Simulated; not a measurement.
# BaTiO3: S on a O site, part 3 of 4

What does S on a O site do to the electrons of BaTiO3 (R3m host)? The defect is relaxed in a supercell and its densities are compared with the perfect crystal's.

DFT PBE, scalar-relativistic, plane waves, PAW. Earlier steps stand in the parts before.

**4. The neutral defect**

Contents of input.yaml:

```yaml
crystal:
  lattice:
    - [5.654733, 3.264762, 4.636787]
    - [-5.654733, 3.264762, 4.636787]
    - [0.0, -6.529523, 4.636787]
  atoms:
    - { symbol: Ba, position: [-0.0055652548, -0.0056326037, 0.0002721936] }
    - { symbol: Ba, position: [-0.0092610684, -0.0092954154, 0.5013843368] }
    - { symbol: Ba, position: [-0.0081197078, 0.5054155654, -6.14547e-05], spin: 0.2 }
    - { symbol: Ba, position: [-0.0052594521, 0.5030298665, 0.5003417304] }
    - { symbol: Ba, position: [0.5054801095, -0.0082270064, -5.49114e-05], spin: 0.2 }
    - { symbol: Ba, position: [0.5030933144, -0.0053172126, 0.5003345983] }
    - { symbol: Ba, position: [0.5106384624, 0.5105964842, -6.53443e-05], spin: 0.2 }
    - { symbol: Ba, position: [0.5026646238, 0.5026031866, 0.4995567188] }
    - { symbol: Ti, position: [0.2351087988, 0.2350514541, 0.2771575388], spin: 0.2 }
    - { symbol: Ti, position: [0.235896996, 0.235846061, 0.728901433], spin: 0.2 }
    - { symbol: Ti, position: [0.243121377, 0.740184329, 0.2463652344] }
    - { symbol: Ti, position: [0.2435519639, 0.7397799601, 0.7422580648] }
    - { symbol: Ti, position: [0.7402321106, 0.2430409458, 0.2463719321] }
    - { symbol: Ti, position: [0.7398198344, 0.2434756852, 0.7422876648] }
    - { symbol: Ti, position: [0.7449945176, 0.7449202007, 0.2457420433] }
    - { symbol: Ti, position: [0.7448159953, 0.7447523511, 0.7446288704] }
    - { symbol: S, position: [0.2611802323, 0.2611032084, 0.0036275162], spin: 0.2 }
    - { symbol: O, position: [0.267278286, 0.26732907, 0.5030048817] }
    - { symbol: O, position: [0.2543193156, 0.7579504748, 0.0077501828] }
    - { symbol: O, position: [0.2533872721, 0.755207747, 0.506742263] }
    - { symbol: O, position: [0.757950733, 0.2542824367, 0.0077313593] }
    - { symbol: O, position: [0.7552871777, 0.2533437791, 0.5067394846] }
    - { symbol: O, position: [0.7545492697, 0.7544871789, 0.0072624645] }
    - { symbol: O, position: [0.7538913532, 0.7538130585, 0.5071559336] }
    - { symbol: O, position: [0.0059139645, 0.2523233448, 0.2692112874], spin: 0.2 }
    - { symbol: O, position: [0.0066811556, 0.2528719066, 0.7394563155], spin: 0.2 }
    - { symbol: O, position: [0.0047513569, 0.7546229603, 0.2537504954] }
    - { symbol: O, position: [0.0049128889, 0.7543587167, 0.7552059235] }
    - { symbol: O, position: [0.5127213776, 0.2528468698, 0.2620317461], spin: 0.2 }
    - { symbol: O, position: [0.5118037168, 0.2533098193, 0.7457456235] }
    - { symbol: O, position: [0.508569349, 0.7548824784, 0.2541881675] }
    - { symbol: O, position: [0.5082835148, 0.7546705839, 0.7543880216] }
    - { symbol: O, position: [0.2523615229, 0.0058704471, 0.2692703083], spin: 0.2 }
    - { symbol: O, position: [0.2529076401, 0.0066379013, 0.7394161681], spin: 0.2 }
    - { symbol: O, position: [0.2529016999, 0.5126677981, 0.261982797], spin: 0.2 }
    - { symbol: O, position: [0.2533699614, 0.5117752604, 0.7457563828] }
    - { symbol: O, position: [0.7546901933, 0.004695122, 0.2537508596] }
    - { symbol: O, position: [0.754411978, 0.0048620519, 0.7552125814] }
    - { symbol: O, position: [0.7549547643, 0.5085213063, 0.2541788892] }
    - { symbol: O, position: [0.7547285109, 0.5082361615, 0.7544132494] }
magnetization:
  spin_polarized: true
basis:
  ecutwfc: 420
  fft_grid_basis: typed
kpoints:
  mp_grid: { grid: [3, 3, 3] }
hamiltonian:
  xc: pbe
  pseudopotentials: { kind: paw }
scf:
  occupations: { method: gaussian, width: 0.05 }
output:
  forces: true
  stress: false
  eigenvalues: true
  bader: true
  write_density: true
  volumetric_format: npy
  populations: true
```

Run with:

```sh
$ dft run input.yaml --threads 4 --pin off --max-ram 10240MiB --backend cpu --events-out ev --progress --plain --runs-dir out
```

The log of the run:

```text
Warning: RAYON_NUM_THREADS=4 ignored (pool sized by the plan → 4); use --threads N
[... 11 set-up lines as earlier in the session ...]
Crystal: 40 atoms, lattice volume = 513.608 Å³
Basis set: ecut = 420 eV, 9993 PW (Γ), exchange–correlation on 108×108×108 points (8 copies of the dense FFT grid, shifted against one another)
Bands: 202, of which v1, the nominal top of the filled ones, is band 160 counted from 1 (159 counted from 0)
[... 2 set-up lines as earlier in the session ...]
Magnetic group: BNS 1.1 (UNI 1), of the structure as read, at distance tolerance 8.0e-5 Å
k-points: 14 of 27 (time reversal used)
[... 9 set-up lines as earlier in the session ...]
Initial density: superposition of atomic densities (chi_scale 0.1, normalization cell, long waves kept (reshape's long-wave potential 0.13 eV rms))
Starting moments: Σ|m| = 2.4 μB on 12 of 40 sites
[... 2 set-up lines as earlier in the session ...]
SCF iter   1: F=—  HF=-81601.090046 eV  |F-HF|=—  |Δ(HF+E_count)|=         —  Δρ=3.10e-2 (↑3.10e-2 ↓2.70e-2)  dr2=1.90e1  dr2_m=2.32e-1  M=0.000 μB ∫|m|=0.255 μB  β_m=0.30  ethr=3.10e-3  ⟨swp⟩=6.5  Hψ=24879  notcnv=0  defer=136
Mixer restart at iter 1: flushing history
preconditioner: auto → Resta (q_TF=auto, 2.521 Å⁻¹)  ε∞=5.8  [insulator: Δε(μ)=1.314 eV  Ē_g=11.601 eV  σ=0.050 eV  W_gap=1.00  n_scr=146 (ndim 8)  ℏωp=25.4 eV  f_vac=0.000  D(μ)=0.00/eV (n_scr^D=0)  ε∞_Penn≈5.8]
spin=Collinear: Resta preconditioning applied to the charge; magnetization (m = ρ↑ − ρ↓) channel mixes plain (no charge-response kernel on spin).
SCF iter   2: F=—  HF=-81601.241587 eV  |F-HF|=—  |Δ(HF+E_count)|=   1.52e-1  Δρ=1.84e-2 (↑1.84e-2 ↓1.79e-2)  dr2=8.33e0  dr2_m=1.22e-1  M=0.000 μB ∫|m|=0.191 μB  β_m=0.53  ethr=3.10e-3  ⟨swp⟩=3.0  Hψ=8159  notcnv=0  defer=992
SCF iter   3: F=—  HF=-81608.268841 eV  |F-HF|=—  |Δ(HF+E_count)|=    7.03e0  Δρ=6.57e-3 (↑5.96e-3 ↓6.57e-3)  dr2=1.03e0  dr2_m=8.90e-3  M=0.000 μB ∫|m|=0.067 μB  β_m=0.67  ethr=2.60e-3  ⟨swp⟩=3.0  Hψ=8740  notcnv=0  defer=992
SCF iter   4: F=—  HF=-81609.047570 eV  |F-HF|=—  |Δ(HF+E_count)|=   7.79e-1  Δρ=3.02e-3 (↑3.02e-3 ↓2.97e-3)  dr2=1.79e-1  dr2_m=7.69e-5  M=0.000 μB ∫|m|=0.015 μB  β_m=0.71  ethr=3.22e-4  ⟨swp⟩=3.0  Hψ=11566  notcnv=0  defer=1008
SCF iter   5: F=—  HF=-81609.058968 eV  |F-HF|=—  |Δ(HF+E_count)|=   1.14e-2  Δρ=2.06e-3 (↑2.06e-3 ↓2.03e-3)  dr2=9.09e-2  dr2_m=1.59e-5  M=0.000 μB ∫|m|=0.005 μB  β_m=0.65  ethr=5.60e-5  ⟨swp⟩=2.7  Hψ=10152  notcnv=0  defer=1008
SCF iter   6: F=—  HF=-81609.060115 eV  |F-HF|=—  |Δ(HF+E_count)|=   1.15e-3  Δρ=7.65e-4 (↑7.65e-4 ↓7.52e-4)  dr2=1.08e-2  dr2_m=2.35e-6  M=0.000 μB ∫|m|=0.003 μB  β_m=0.66  ethr=2.84e-5  ⟨swp⟩=2.0  Hψ=9541  notcnv=0  defer=1008
SCF iter   7: F=—  HF=-81609.062040 eV  |F-HF|=—  |Δ(HF+E_count)|=   1.92e-3  Δρ=2.52e-4 (↑2.52e-4 ↓2.49e-4)  dr2=1.17e-3  dr2_m=2.53e-7  M=0.000 μB ∫|m|=0.001 μB  β_m=0.68  ethr=3.37e-6  ⟨swp⟩=2.0  Hψ=10028  notcnv=0  defer=1008
SCF iter   8: F=—  HF=-81609.062500 eV  |F-HF|=—  |Δ(HF+E_count)|=   4.61e-4  Δρ=1.14e-4 (↑1.14e-4 ↓1.14e-4)  dr2=2.41e-4  dr2_m=3.17e-8  M=0.000 μB ∫|m|=0.000 μB  β_m=0.65  ethr=3.67e-7  ⟨swp⟩=2.0  Hψ=9264  notcnv=0  defer=1008
SCF iter   9: F=—  HF=-81609.062539 eV  |F-HF|=—  |Δ(HF+E_count)|=   3.83e-5  Δρ=4.59e-5 (↑4.58e-5 ↓4.59e-5)  dr2=3.98e-5  dr2_m=3.61e-9  M=0.000 μB ∫|m|=0.000 μB  β_m=0.62  ethr=7.54e-8  ⟨swp⟩=2.0  Hψ=9944  notcnv=0  defer=1008
SCF iter  10: F=—  HF=-81609.066249 eV  |F-HF|=—  |Δ(HF+E_count)|=   3.71e-3  Δρ=2.22e-5 (↑2.19e-5 ↓2.22e-5)  dr2=8.67e-6  dr2_m=4.01e-9  M=0.000 μB ∫|m|=0.000 μB  β_m=0.62  ethr=1.24e-8  ⟨swp⟩=2.2  Hψ=10164  notcnv=0  defer=1008
SCF iter  11: F=—  HF=-81609.066252 eV  |F-HF|=—  |Δ(HF+E_count)|=   3.58e-6  Δρ=1.05e-5 (↑1.05e-5 ↓1.05e-5)  dr2=1.86e-6  dr2_m=1.08e-9  M=0.000 μB ∫|m|=0.000 μB  β_m=0.75  ethr=2.71e-9  ⟨swp⟩=2.0  Hψ=8010  notcnv=0  defer=1008
SCF iter  12: F=—  HF=-81609.066253 eV  |F-HF|=—  |Δ(HF+E_count)|=   1.11e-6  Δρ=6.60e-6 (↑6.58e-6 ↓6.60e-6)  dr2=8.79e-7  dr2_m=1.33e-10  M=0.000 μB ∫|m|=0.000 μB  β_m=0.68  ethr=5.80e-10  ⟨swp⟩=2.0  Hψ=10034  notcnv=0  defer=1008
SCF iter  13: F=—  HF=-81609.066253 eV  |F-HF|=—  |Δ(HF+E_count)|=   1.58e-8  Δρ=2.43e-6 (↑2.41e-6 ↓2.43e-6)  dr2=1.31e-7  dr2_m=1.75e-11  M=0.000 μB ∫|m|=0.000 μB  β_m=0.66  ethr=2.75e-10  ⟨swp⟩=2.0  Hψ=9212  notcnv=0  defer=1008
SCF iter  14: F=—  HF=-81609.066253 eV  |F-HF|=—  |Δ(HF+E_count)|=   2.82e-8  Δρ=1.12e-6 (↑1.12e-6 ↓1.12e-6)  dr2=3.32e-8  dr2_m=5.37e-12  M=0.000 μB ∫|m|=0.000 μB  β_m=0.66  ethr=4.09e-11  ⟨swp⟩=2.0  Hψ=9889  notcnv=0  defer=1008
SCF iter  15: F=-81609.066253 eV  HF=-81609.066253 eV  |F-HF|=4.16e-9  |Δ(HF+E_count)|=   3.84e-9  Δρ=5.71e-7 (↑5.71e-7 ↓5.66e-7)  dr2=7.95e-9  dr2_m=1.08e-12  M=0.000 μB ∫|m|=0.000 μB  ethr=1.04e-11  ⟨swp⟩=11.9  Hψ=32460  notcnv=0
SCF 1 converged in 15 iterations: F = -81609.066253 eV  dr2 = 7.95e-9
WARN: the starting moments were not kept: the SCF closed with an absolute magnetisation of 2.0e-6 μB, where they sum to 2.4 μB in size (12 sites). That is at most 0.1 of that sum. Measured as dr2_m measures the in/out step, that magnetisation stands 3.0e-13 eV from none, at or under the dr2_threshold of 1.0e-7 eV: it is no larger than a step whose dr2_m would equal this threshold. The system may hold no moment; this SCF shows only that its start led to no more than that. To try another start: raise the starting moments (crystal.atoms[].spin, magnetization.per_species, magnetization.initial_magnetization, or on a non-collinear deck that types none of these the spinor_matrix: blocks that start its atoms; where the total moment is fixed, keep their sum and leave initial_magnetization as it is; typed ones take the place of any that the run laid by itself, positive ones on a crystal's lanthanoids without a Hubbard term where scf.initial_density.shell_occupations: [] is typed) or, if the notice of its spin-set hold's release reads "site moments contracting" or "site moments show no strong build", lengthen the hold (scf.mixing.spin_hold: { on: { confirm: 4 } }). Each may lead to a state that holds a moment. A second SCF, from the converged charge density, with the starting moments and any scf.initial_density.shell_occupations laid on it anew, would have followed, and was not run: the deck does not ask for one (magnetization.retry_lost_moments is false, the default). To let it run, set magnetization.retry_lost_moments: true and run the deck again, where that key's refused combinations let it; where memory then withholds it, that run's warning says so.
SCF converged after 15 iterations
Magnetization: 0.0000 μB (160.0000 up, 160.0000 down)
Absolute magnetization: 0.0000 μB (∫|ρ↑−ρ↓|, with the PAW one-centre terms)
Spin contamination: 0.0000 ħ² per cell (⟨S²⟩ above its minimum at these occupations)
Per-site moments (μB) at R_I (Å): [(1.8191792867600078e-9, 1.1224236814502506), (3.5748686380113302e-9, 1.1082687774432258), (1.8681672433657775e-9, 1.1292591446441012), (2.400544669387257e-9, 1.1285041972290673), (1.7574597506903542e-9, 1.1292210313146087), (2.8408314706515455e-9, 1.1284186927459692), (1.3660175213679838e-9, 1.1414304096324162), (1.259379475934958e-9, 1.1009929029208294), (6.003806004300444e-8, 0.7595873024207064), (4.4534335234162865e-8, 0.7598071603944859), (3.445511486003149e-8, 0.7538223758629102), (-5.1770713506024e-9, 0.7538684737034781), (3.440342949569444e-8, 0.7538158784999948), (-3.850379071686879e-9, 0.7539066295454167), (-2.0339011130831185e-8, 0.7819557491347208), (-1.5069151448228795e-8, 0.7824955722132042), (-1.2797743011894259e-8, 0.9113003455423552), (3.325598948829669e-8, 0.7600126082049199), (2.6003916308368845e-8, 0.7910400304196356), (8.756109365629804e-9, 0.780131619377358), (2.5754188682046388e-8, 0.7911191692357149), (9.176852013073776e-9, 0.7802506796547464), (1.686558144806604e-8, 0.7888982783590056), (-2.947033545847931e-10, 0.7854595857243261), (-1.2582729126503243e-7, 0.7596446161160545), (-1.2386095433655e-7, 0.7598417429974923), (1.5003555607596463e-8, 0.7890669611544284), (8.963229646674153e-9, 0.7907124346932233), (-1.473934833730546e-7, 0.7538158784999948), (1.2582233348442022e-8, 0.7539066295454167), (1.943986132818185e-8, 0.7820436860652676), (1.4607098272985522e-8, 0.7825468233689893), (-1.25263621187689e-7, 0.7595873024207064), (-1.2505097431587421e-7, 0.7598071603944859), (-1.4754456046766058e-7, 0.7538223758629102), (1.3978316078779012e-8, 0.7538684737034781), (1.201256857091157e-8, 0.7889903339614905), (8.194090030030591e-9, 0.7906273508217525), (1.797266976870742e-8, 0.7819557491347208), (1.552370250299511e-8, 0.7824955722132042)]
Free energy (F): -81609.066253 eV
Harris-Foulkes:  -81609.066253 eV  (|F-HF|=4.16e-9)
Internal energy: -81609.066253 eV  (E = F + TS)
E sigma→0 (E₀):  -81609.066253 eV
Fermi energy:    11.842150 eV
--- Per-component energies (eV) ---
  E_band       = -1034.692981
  E_kinetic    = 7730.984794
  E_local      = -16770.736877  (includes V_loc(G=0)·N_el)
  E_nonlocal   = 1615.670375
  E_hartree    = 6607.850496
  E_xc         = -3965.196302
  E_vxc        = -4376.025048  (∫ρ·V_xc dr)
  E_paw        = -54405.519348  (= ΣΔE_a)
  E_vpaw       = -2450.341338  (= ΣTr[D̂ρ^β])
  E_aug_tail   = 0.056466  (compensation charges beyond the density's cutoff)
  E_ewald      = -22422.175857
  E_smearing   = -0.000000  (= −TS)
  E_closure    = 0.000000  (closes the sum)
  Σ components = -81609.066253   (vs F -81609.066253, Δ=0.00e0)
--- Forces (eV/Å), atoms counted from 1 ---
  atom   1  Ba    -0.00039419     0.00138337     0.00131321
  atom   2  Ba     0.00062427     0.00012449     0.00277106
  atom   3  Ba    -0.00170133    -0.00113985    -0.00221940
  atom   4  Ba    -0.00098776    -0.00090740    -0.00051494
  atom   5  Ba    -0.00057982     0.00008428    -0.00116684
  atom   6  Ba     0.00069854    -0.00142804    -0.00018212
  atom   7  Ba     0.00071455    -0.00167144    -0.00140641
  atom   8  Ba     0.00010162     0.00206841     0.00234585
  atom   9  Ti    -0.00172863     0.00935297    -0.01082550
  atom  10  Ti    -0.00049482    -0.01031642     0.00121679
  atom  11  Ti     0.00231487    -0.00122318    -0.00447936
  atom  12  Ti     0.00018806    -0.00070274    -0.00185664
  atom  13  Ti    -0.00272987     0.00178159    -0.00186764
  atom  14  Ti    -0.00176786     0.00108054    -0.00021546
  atom  15  Ti     0.00166558     0.00320614    -0.00307998
  atom  16  Ti     0.00192501    -0.00012976    -0.00066713
  atom  17  S      0.00117789    -0.01142578     0.00378213
  atom  18  O      0.00143022     0.00241927    -0.00368355
  atom  19  O     -0.00090501     0.00029339     0.00101446
  atom  20  O      0.00054344     0.00007611     0.00036940
  atom  21  O      0.00215509    -0.00124996     0.00105914
  atom  22  O     -0.00053662    -0.00176405    -0.00005294
  atom  23  O     -0.00054397    -0.00005123     0.00396474
  atom  24  O     -0.00119343    -0.00137880    -0.00219523
  atom  25  O      0.00354054    -0.00080463     0.00459742
  atom  26  O      0.00147403     0.00349799     0.00031001
  atom  27  O      0.00132665     0.00068214     0.00314294
  atom  28  O     -0.00017463     0.00109477    -0.00003420
  atom  29  O      0.00014184    -0.00082533    -0.00097966
  atom  30  O      0.00101281     0.00232415    -0.00045025
  atom  31  O     -0.00220286     0.00009772     0.00095449
  atom  32  O     -0.00098446     0.00021348     0.00170632
  atom  33  O     -0.00199179    -0.00014552     0.00412219
  atom  34  O     -0.00054703     0.00368169     0.00047911
  atom  35  O     -0.00068066    -0.00033747     0.00060014
  atom  36  O      0.00006166     0.00063166    -0.00006506
  atom  37  O     -0.00233831     0.00046415     0.00234656
  atom  38  O     -0.00010328     0.00093125    -0.00071557
  atom  39  O      0.00138460    -0.00066742     0.00004933
  atom  40  O      0.00010294     0.00071222     0.00056274
  max |Σ_I F_I| component: 5.01e-5 eV/Å
--- Band table (eV; the first three rows and the last of 28) ---
  k-point 0 ↑: bands = ["-45.8777", "-45.8551", "-45.6823", "-45.6820", "-45.6800", "-45.6798", "-45.5015", "-45.4964", "-22.1926", "-22.1640", "-22.1626", "-22.1430", "-22.1429", "-22.1327", "-22.0017", "-22.0015", "-21.9983", "-21.9979", "-21.9841", "-21.9812", "-21.9799", "-21.9761", "-21.9758", "-21.9736", "-21.9733", "-21.9281", "-21.9279", "-21.8864", "-21.8308", "-21.8224", "-21.8141", "-21.8056", "-14.1462", "-14.0235", "-14.0208", "-14.0130", "-13.9430", "-13.9361", "-13.9236", "-13.8577", "-6.7419", "-6.5825", "-6.5259", "-6.4582", "-6.1531", "-6.0069", "-5.9946", "-5.8029", "-5.7215", "-5.7213", "-5.6700", "-5.6626", "-5.6409", "-5.6283", "-5.6205", "-5.6161", "-5.5734", "-5.4942", "-5.4352", "-5.4157", "-5.3733", "-5.3691", "-5.3030", "-1.2956", "-0.1258", "-0.1076", "-0.0505", "0.5277", "0.5322", "0.6103", "0.6160", "0.6205", "0.6556", "0.6632", "0.6747", "0.7650", "0.7827", "0.8071", "0.8304", "0.8429", "0.8553", "0.8628", "0.9822", "1.0493", "1.0665", "1.0926", "1.0931", "1.6827", "5.9843", "6.1253", "6.3288", "6.3313", "6.3677", "6.4114", "6.5074", "6.5080", "6.5747", "6.6028", "6.7105", "6.7956", "6.8121", "6.8422", "6.8835", "7.5246", "7.5399", "7.6103", "7.6979", "7.7343", "7.7679", "7.7852", "7.8093", "7.8348", "7.8566", "7.8653", "7.9012", "8.0398", "8.0840", "8.1640", "8.2513", "8.2550", "8.2670", "8.3615", "8.3999", "8.4316", "8.4323", "8.4915", "8.5078", "8.6571", "8.6645", "8.7522", "8.8110", "8.8151", "8.8793", "8.8877", "8.9144", "8.9707", "9.1696", "9.2280", "9.3759", "9.4532", "9.5555", "9.5602", "9.5622", "9.6253", "9.6258", "9.6492", "9.6616", "9.6973", "9.7363", "9.8238", "9.8466", "10.0158", "10.1070", "10.1646", "10.3376", "10.3485", "10.3794", "10.4101", "10.9471", "10.9720", "12.7123", "12.7658", "12.9485", "12.9946", "13.1034", "13.4221", "14.1878", "14.2305", "14.2345", "14.2578", "14.2856", "14.3882", "14.4091", "14.4215", "14.4297", "14.4647", "14.5965", "14.6139", "14.7092", "14.7154", "14.7881", "14.8144", "14.8719", "14.8900", "14.9832", "15.0081", "15.0293", "15.1002", "15.2825", "15.4184", "15.5377", "15.5644", "15.5782", "15.8315", "16.5578", "16.7004", "16.7421", "17.0511", "17.0982", "17.4336", "17.5446", "17.7770"]
[... 3 lines left out ...]
--- Löwdin populations: 40 sites ---
  site symbol       q [e]    m [muB]
     0     Ba      8.2332     0.0000
     1     Ba      8.2188     0.0000
     2     Ba      8.2323     0.0000
     3     Ba      8.2214     0.0000
     4     Ba      8.2323     0.0000
     5     Ba      8.2214     0.0000
     6     Ba      8.2312     0.0000
     7     Ba      8.2232     0.0000
     8     Ti     10.9400     0.0000
     9     Ti     10.9357     0.0000
    10     Ti     10.8131     0.0000
    11     Ti     10.8153    -0.0000
    12     Ti     10.8131     0.0000
    13     Ti     10.8153    -0.0000
    14     Ti     10.8176    -0.0000
    15     Ti     10.8176    -0.0000
    16      S      6.6789    -0.0000
    17      O      6.7619     0.0000
    18      O      6.8981     0.0000
    19      O      6.8624     0.0000
    20      O      6.8981     0.0000
    21      O      6.8626     0.0000
    22      O      6.8977     0.0000
    23      O      6.8873     0.0000
    24      O      6.8388    -0.0000
    25      O      6.8414    -0.0000
    26      O      6.8856     0.0000
    27      O      6.8901     0.0000
    28      O      6.8332    -0.0000
    29      O      6.8322     0.0000
    30      O      6.8836     0.0000
    31      O      6.8834     0.0000
    32      O      6.8387    -0.0000
    33      O      6.8414    -0.0000
    34      O      6.8332    -0.0000
    35      O      6.8322     0.0000
    36      O      6.8856     0.0000
    37      O      6.8900     0.0000
    38      O      6.8834     0.0000
    39      O      6.8833     0.0000
  spilling = 0.009048 (of n_electrons = 320.000000)
--- Bader charges: 40 sites ---
  site symbol  charge [e]  shift [e]    m [muB]
     0     Ba      1.5161     0.0000     0.0000
     1     Ba      1.5183     0.0000     0.0000
     2     Ba      1.5107     0.0000     0.0000
     3     Ba      1.5286     0.0000     0.0000
     4     Ba      1.5107     0.0000     0.0000
     5     Ba      1.5286     0.0000     0.0000
     6     Ba      1.5043     0.0000     0.0000
     7     Ba      1.5364     0.0000     0.0000
     8     Ti      2.1059     0.0052     0.0000
     9     Ti      2.1106     0.0052     0.0000
    10     Ti      2.1949     0.0043     0.0000
    11     Ti      2.1929     0.0045     0.0000
    12     Ti      2.1949     0.0043     0.0000
    13     Ti      2.1929     0.0045     0.0000
    14     Ti      2.1976     0.0037     0.0000
    15     Ti      2.1970     0.0037     0.0000
    16      S     -1.0643     0.0001     0.0000
    17      O     -1.2027     0.0032     0.0000
    18      O     -1.2640     0.0010     0.0000
    19      O     -1.2381     0.0013     0.0000
    20      O     -1.2640     0.0010     0.0000
    21      O     -1.2382     0.0013     0.0000
    22      O     -1.2584     0.0011     0.0000
    23      O     -1.2541     0.0012     0.0000
    24      O     -1.2230     0.0019     0.0000
    25      O     -1.2254     0.0019     0.0000
    26      O     -1.2557     0.0011     0.0000
    27      O     -1.2582     0.0011     0.0000
    28      O     -1.2070     0.0022     0.0000
    29      O     -1.2085     0.0022     0.0000
    30      O     -1.2501     0.0012     0.0000
    31      O     -1.2505     0.0012     0.0000
    32      O     -1.2229     0.0019     0.0000
    33      O     -1.2254     0.0019     0.0000
    34      O     -1.2070     0.0022     0.0000
    35      O     -1.2085     0.0022     0.0000
    36      O     -1.2557     0.0011     0.0000
    37      O     -1.2581     0.0011     0.0000
    38      O     -1.2500     0.0012     0.0000
    39      O     -1.2504     0.0012     0.0000
  estimated error of the sums over rays = 6.0e-4 e
```

Wall time 4.7 min (4 threads of Intel Xeon Platinum 8124M at 3.00GHz (Skylake/Cascade Lake), shared host); peak memory 3.6 GiB.

Density of the defect cell less that of the perfect one in a lattice plane of the grid's cell (edges 8.01 and 8.01 Å, at 0.252 of the third edge), which holds Ti and S and O.

Ten even steps from '0' (-6.87 e/Å³) to '9' (3.61 e/Å³):
```
666665456666666666666666
666666666666666666666666
666666666666666666666666
556665456665566666666665
666666555666666666666666
776678766666776666666667
766667766666666666666666
666666666666666666666666
666665566666666666666666
666665577666666666666666
666666677666666666666666
666666666666666666666666
776678876666666666666666
776689986666776667766667
656666545666666666666666
556653235666566666666665
666665566666666666666666
666666666666666666666666
666664246666666666666666
666663015666666666666666
```
Columns run along the first of these edges and rows up along the second, over one cell in 24 and 20 even steps from the bottom left corner. Atoms in the plane (fractional): Ti at (0.24, 0.28), Ti at (0.24, 0.73), Ti at (0.74, 0.25), Ti at (0.74, 0.74), S at (0.26, 0.00), O at (0.27, 0.50), O at (0.76, 0.01), O at (0.76, 0.51), O at (0.01, 0.27), O at (0.01, 0.74), O at (0.51, 0.26), O at (0.51, 0.75).

(Continued in part 4 of 4.)
